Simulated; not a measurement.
# C₂H₆FGaO: one molecule under many settings, part 2 of 2

Gaussian basis; the settings change from run to run. The steps go on from the part before.

### 7 revPBE0/cc-pVTZ

Options: charge +1, multiplicity 2, finite nuclei, D3(BJ) dispersion.

Contents of in.yaml:

```yaml
crystal:
  periodic: [false, false, false]
  atoms:
    - {symbol: C, position_ang: [1.146358, 0.869134, 0.104758]}
    - {symbol: C, position_ang: [-0.212635, 0.697451, -0.562962]}
    - {symbol: Ga, position_ang: [-1.163550, -0.942104, -0.078298]}
    - {symbol: O, position_ang: [-0.668996, -2.249954, 1.022786]}
    - {symbol: F, position_ang: [-2.741897, -1.294581, -0.757578]}
    - {symbol: H, position_ang: [1.624498, 1.801680, -0.207098]}
    - {symbol: H, position_ang: [1.064509, 0.897982, 1.194145]}
    - {symbol: H, position_ang: [1.830821, 0.055870, -0.149032]}
    - {symbol: H, position_ang: [-0.881083, 1.529520, -0.322787]}
    - {symbol: H, position_ang: [-0.122050, 0.695971, -1.653208]}
    - {symbol: H, position_ang: [0.189525, -2.117969, 1.429875]}
basis:
  gaussian: {orbitals: cc-pVTZ, nuclear_model: gaussian}
total_charge: 1
magnetization: {spin_polarized: true, initial_magnetization: 1}
hamiltonian: {xc: {name: revPBE0}, dispersion: d3bj}
```

The run is started by

```console
dft run in.yaml --threads 4 --pin off --events-out ev --progress --plain --max-ram 10444MiB
```

Output, cut to the lines that bear on the results:

```text
Functional definition: revPBE0
  name "revPBE0"
  cite "Zhang & Yang, Phys. Rev. Lett. 80, 890 (1998) doi:10.1103/PhysRevLett.80.890"
  cite "Adamo & Barone, J. Chem. Phys. 110, 6158 (1999) doi:10.1063/1.478522"
  cite "Perdew, Burke & Ernzerhof, Phys. Rev. Lett. 77, 3865 (1996) doi:10.1103/PhysRevLett.77.3865"
[...]
1419 factors; their error is unknown
[...]
mean field -59302.04036607 eV, -2179.3097870864 hartree, gradient 1.2e-5 eV, S^2 0.762745; 2 other end points of the search recorded, 0 dependent functions left out
reference -59302.04040970 eV, -2179.3097886898 hartree; 33, 32 occupied and 214, 215 virtual orbitals, 1419 factors
Total energy: -59302.44327187 eV, -2179.3245936015 hartree
```

It took 11 s on 4 threads of Arm Neoverse V1, shared host; peak memory 0.88 GiB.

⟨S²⟩ 0.763.

### 8 LC-wPBE/aug-pcseg-2

This run has atoms shaken by 0.03 Å.

Contents of in.yaml:

```yaml
crystal:
  periodic: [false, false, false]
  atoms:
    - {symbol: C, position_ang: [1.130150, 0.867720, 0.108984]}
    - {symbol: C, position_ang: [-0.234748, 0.682273, -0.548583]}
    - {symbol: Ga, position_ang: [-1.160939, -0.971912, -0.108521]}
    - {symbol: O, position_ang: [-0.669503, -2.258959, 1.019546]}
    - {symbol: F, position_ang: [-2.767278, -1.257016, -0.796454]}
    - {symbol: H, position_ang: [1.554908, 1.846559, -0.270502]}
    - {symbol: H, position_ang: [1.094684, 0.933276, 1.232893]}
    - {symbol: H, position_ang: [1.817727, 0.057488, -0.163828]}
    - {symbol: H, position_ang: [-0.858619, 1.552378, -0.329979]}
    - {symbol: H, position_ang: [-0.209647, 0.743809, -1.671097]}
    - {symbol: H, position_ang: [0.226714, -2.138168, 1.408039]}
basis:
  gaussian: {orbitals: aug-pcseg-2}
hamiltonian: {xc: {name: LC-wPBE}}
output: {forces: true}
```

Launched as before.

Output, cut to the lines that bear on the results:

```text
Functional definition: LC-wPBE
  name "LC-wPBE"
  cite "Vydrov & Scuseria, J. Chem. Phys. 125, 234109 (2006) doi:10.1063/1.2409292"
  cite "Heyd & Scuseria, J. Chem. Phys. 120, 7274 (2004) doi:10.1063/1.1668634"
  cite "Ernzerhof & Perdew, J. Chem. Phys. 109, 3313 (1998) doi:10.1063/1.476928"
  cite "Perdew, Burke & Ernzerhof, Phys. Rev. Lett. 77, 3865 (1996) doi:10.1103/PhysRevLett.77.3865"
  parent pbe
[...]
1612 factors; their error is unknown
903 factors; integrals over basis functions are off by at most 3.6e-5 eV
[...]
mean field -59309.58987126 eV, -2179.5872262849 hartree, gradient 2.2e-5 eV, S^2 0.000000; 0 other end points of the search recorded, 0 dependent functions left out
[...]
reference -59309.58987127 eV, -2179.5872262853 hartree; 33, 33 occupied and 348, 348 virtual orbitals, 1612 factors
Total energy: -59309.58987127 eV, -2179.5872262853 hartree
[...]
Atom 1 at    -0.234748     0.682273    -0.548583 Å, force    -0.270691     0.151951    -0.801916 eV/Å
Atom 2 at    -1.160939    -0.971912    -0.108521 Å, force    -0.404302     0.183916     0.115877 eV/Å
Atom 3 at    -0.669503    -2.258959     1.019546 Å, force     1.112784     0.331735     0.239294 eV/Å
Atom 4 at    -2.767278    -1.257016    -0.796454 Å, force     0.492176    -0.030221     0.199385 eV/Å
Atom 5 at     1.554908     1.846559    -0.270502 Å, force    -0.181123    -1.156070     0.565977 eV/Å
Atom 6 at     1.094684     0.933276     1.232893 Å, force    -0.122485    -0.113021    -1.153620 eV/Å
Atom 7 at     1.817727     0.057488    -0.163828 Å, force    -0.031443     0.270326     0.111898 eV/Å
Atom 8 at    -0.858619     1.552378    -0.329979 Å, force    -0.236991    -0.236858     0.312109 eV/Å
Atom 9 at    -0.209647     0.743809    -1.671097 Å, force     0.401444    -0.272054     0.934771 eV/Å
Atom 10 at     0.226714    -2.138168     1.408039 Å, force    -1.223730    -0.164996    -0.516347 eV/Å
Dipole moment:     0.741632     0.493703     0.052141 e Å
```

It took 12 s on 4 threads of Arm Neoverse V1, shared host; peak memory 1.4 GiB.

Largest force 1.338 eV/Å, dipole 4.29 D.

### 9 BLYP/6-31G*

This run has relativity set to scalar.

Contents of in.yaml:

```yaml
crystal:
  periodic: [false, false, false]
  atoms:
    - {symbol: C, position_ang: [1.146358, 0.869134, 0.104758]}
    - {symbol: C, position_ang: [-0.212635, 0.697451, -0.562962]}
    - {symbol: Ga, position_ang: [-1.163550, -0.942104, -0.078298]}
    - {symbol: O, position_ang: [-0.668996, -2.249954, 1.022786]}
    - {symbol: F, position_ang: [-2.741897, -1.294581, -0.757578]}
    - {symbol: H, position_ang: [1.624498, 1.801680, -0.207098]}
    - {symbol: H, position_ang: [1.064509, 0.897982, 1.194145]}
    - {symbol: H, position_ang: [1.830821, 0.055870, -0.149032]}
    - {symbol: H, position_ang: [-0.881083, 1.529520, -0.322787]}
    - {symbol: H, position_ang: [-0.122050, 0.695971, -1.653208]}
    - {symbol: H, position_ang: [0.189525, -2.117969, 1.429875]}
basis:
  gaussian: {orbitals: "6-31G*"}
hamiltonian: {xc: {name: BLYP}, pseudopotentials: {relativity: scalar}}
output: {forces: true}
```

Launched as before.

Output, cut to the lines that bear on the results:

```text
Functional definition: BLYP
  name "BLYP"
  cite "Becke, Phys. Rev. A 38, 3098 (1988) doi:10.1103/PhysRevA.38.3098"
  cite "Lee, Yang & Parr, Phys. Rev. B 37, 785 (1988) doi:10.1103/PhysRevB.37.785"
[...]
1257 factors; their error is unknown
[...]
mean field -59726.62506924 eV, -2194.9129871342 hartree, gradient 4.8e-5 eV, S^2 0.000000; 0 other end points of the search recorded, 0 dependent functions left out
[...]
reference -59726.62544640 eV, -2194.9130009944 hartree; 33, 33 occupied and 74, 74 virtual orbitals, 1257 factors
Total energy: -59726.62544640 eV, -2194.9130009944 hartree
Relativity: scalar
Atom 0 at     1.146358     0.869134     0.104758 Å, force     0.158834    -0.024537     0.106077 eV/Å
Atom 1 at    -0.212635     0.697451    -0.562962 Å, force    -0.090566     0.162803    -0.153576 eV/Å
Atom 2 at    -1.163550    -0.942104    -0.078298 Å, force     0.142246     0.408862    -0.174871 eV/Å
Atom 3 at    -0.668996    -2.249954     1.022786 Å, force    -0.787237    -0.894970     0.111444 eV/Å
Atom 4 at    -2.741897    -1.294581    -0.757578 Å, force    -0.493788    -0.135621    -0.196664 eV/Å
Atom 5 at     1.624498     1.801680    -0.207098 Å, force     0.162064     0.316834    -0.106218 eV/Å
Atom 6 at     1.064509     0.897982     1.194145 Å, force    -0.015211     0.027625     0.361223 eV/Å
Atom 7 at     1.830821     0.055870    -0.149032 Å, force     0.242075    -0.254713    -0.089445 eV/Å
Atom 8 at    -0.881083     1.529520    -0.322787 Å, force    -0.237143     0.213571     0.109941 eV/Å
Atom 9 at    -0.122050     0.695971    -1.653208 Å, force     0.014500    -0.062986    -0.331410 eV/Å
Atom 10 at     0.189525    -2.117969     1.429875 Å, force     0.904225     0.243130     0.363498 eV/Å
Dipole moment:     0.700424     0.511967     0.078827 e Å
```

It took 1.4 s on 4 threads of Arm Neoverse V1, shared host.

Largest force 1.197 eV/Å, dipole 4.18 D.

### 10 B97/def2-TZVPP

Set apart from the defaults: charge -1, multiplicity 2, atoms shaken by 0.03 Å, high accuracy, the search for lower states set to off.

Contents of in.yaml:

```yaml
crystal:
  periodic: [false, false, false]
  atoms:
    - {symbol: C, position_ang: [1.164405, 0.814584, 0.056100]}
    - {symbol: C, position_ang: [-0.179362, 0.717153, -0.586794]}
    - {symbol: Ga, position_ang: [-1.193052, -0.955016, -0.149945]}
    - {symbol: O, position_ang: [-0.708333, -2.282571, 1.087471]}
    - {symbol: F, position_ang: [-2.755258, -1.296060, -0.735931]}
    - {symbol: H, position_ang: [1.540335, 1.820739, -0.252105]}
    - {symbol: H, position_ang: [1.057200, 0.837949, 1.140205]}
    - {symbol: H, position_ang: [1.868939, 0.034207, -0.087940]}
    - {symbol: H, position_ang: [-0.887206, 1.546569, -0.303936]}
    - {symbol: H, position_ang: [-0.089359, 0.708833, -1.678298]}
    - {symbol: H, position_ang: [0.211274, -2.138261, 1.361027]}
basis:
  gaussian: {orbitals: def2-TZVPP}
total_charge: -1
magnetization: {spin_polarized: true, initial_magnetization: 1}
hamiltonian: {xc: {name: B97}}
accuracy: high
scf: {lower_state_search: off}
output: {forces: true}
```

The command is unchanged.

Output, cut to the lines that bear on the results:

```text
Functional definition: B97
  name "B97"
  cite "Becke, J. Chem. Phys. 107, 8554 (1997) doi:10.1063/1.475007"
[...]
      + integral(e_c_pw_opposite_spin*poly(b97_u_opposite, cos0, cos1, cos2))
[...]
4469 factors; integrals over basis functions are off by at most 3.7e-8 eV
[...]
mean field -59312.91077691 eV, -2179.7092673164 hartree, gradient 5.6e-8 eV, S^2 0.751874; 0 other end points of the search recorded, 0 dependent functions left out
[...]
reference -59312.91078065 eV, -2179.7092674541 hartree; 34, 33 occupied and 222, 223 virtual orbitals, 4469 factors
Total energy: -59312.91078065 eV, -2179.7092674541 hartree
Atom 0 at     1.164405     0.814584     0.056100 Å, force    -0.244975     2.420044     0.876458 eV/Å
Atom 1 at    -0.179362     0.717153    -0.586794 Å, force    -1.738170     0.378388    -0.142957 eV/Å
Atom 2 at    -1.193052    -0.955016    -0.149945 Å, force     3.868191    -1.512678    -0.380974 eV/Å
Atom 3 at    -0.708333    -2.282571     1.087471 Å, force    -0.308010     0.233245     0.729966 eV/Å
Atom 4 at    -2.755258    -1.296060    -0.735931 Å, force    -3.251984    -0.127198    -0.655936 eV/Å
Atom 5 at     1.540335     1.820739    -0.252105 Å, force     0.602737    -0.685864     0.334916 eV/Å
Atom 6 at     1.057200     0.837949     1.140205 Å, force    -0.040235     0.202968     0.415476 eV/Å
Atom 7 at     1.868939     0.034207    -0.087940 Å, force     0.604359    -0.946788    -0.870023 eV/Å
Atom 8 at    -0.887206     1.546569    -0.303936 Å, force     0.811692     0.015602    -0.184135 eV/Å
Atom 9 at    -0.089359     0.708833    -1.678298 Å, force    -0.226301    -0.008892    -0.013048 eV/Å
Atom 10 at     0.211274    -2.138261     1.361027 Å, force    -0.077305     0.031174    -0.109742 eV/Å
Dipole moment:     0.106406     0.674165     0.165002 e Å
Checks for a lower state left out: stability, starts, cluster_reference, orbital_swaps, neighbouring_geometries, increment
```

Wall time 69 s (4 threads of Arm Neoverse V1, shared host); peak memory 1.9 GiB.

Largest force 4.171 eV/Å, ⟨S²⟩ 0.752.

### 11 All runs side by side

```tsv
level	charge	multiplicity	geometry	functions	energy (eV)	time
revPBE/def2-SVPD	0	1	scaled	172	-59291.255	2.4 s
rPW86-PBE/ANO-RCC-VTZP	0	1	relaxed	247	-59879.429	12 s
BHLYP/def2-TZVP	1	2	relaxed	208	-59304.238	11 s
PBE/STO-3G	0	1	relaxed	44	-58588.868	1.4 s
r2SCAN/def2-mTZVP	0	1	relaxed	135	-59314.693	3.3 s
revPBE0/cc-pVTZ	1	2	relaxed	247	-59302.443	11 s
LC-wPBE/aug-pcseg-2	0	1	shaken	381	-59309.590	12 s
BLYP/6-31G*	0	1	relaxed	107	-59726.625	1.4 s
B97/def2-TZVPP	-1	2	shaken	256	-59312.911	69 s
```

### 12 What came out

The summary covers parts 1 to 2.

| quantity | value |
| --- | --- |
| runs | 9 |
| quickest | PBE/STO-3G, 1.4 s |
| slowest | B97/def2-TZVPP, 69 s |
| spread of total energies, same state and geometry | 1290.6 eV |
| dipole, same state and geometry | 1.28 to 4.23 D |

**Reading.** Run time spans a factor of 49, from PBE/STO-3G to B97/def2-TZVPP. The jobs differ in tasks and options as well as level. Total energies at one charge and spin differ by 1291 eV between levels, so only differences within one level mean anything. Some of these runs are scalar-relativistic and others not, which shifts the totals of all-electron atoms past neon by eV; core potentials, where a basis has them, take the core out of the total altogether. At the PBE0-D4/def2-TZVP geometry and in the same state, runs without warnings or point charges leave forces up to 6.98 eV/Å (PBE/STO-3G). At that geometry and state the dipole changes by 229 % between the lowest and highest value.
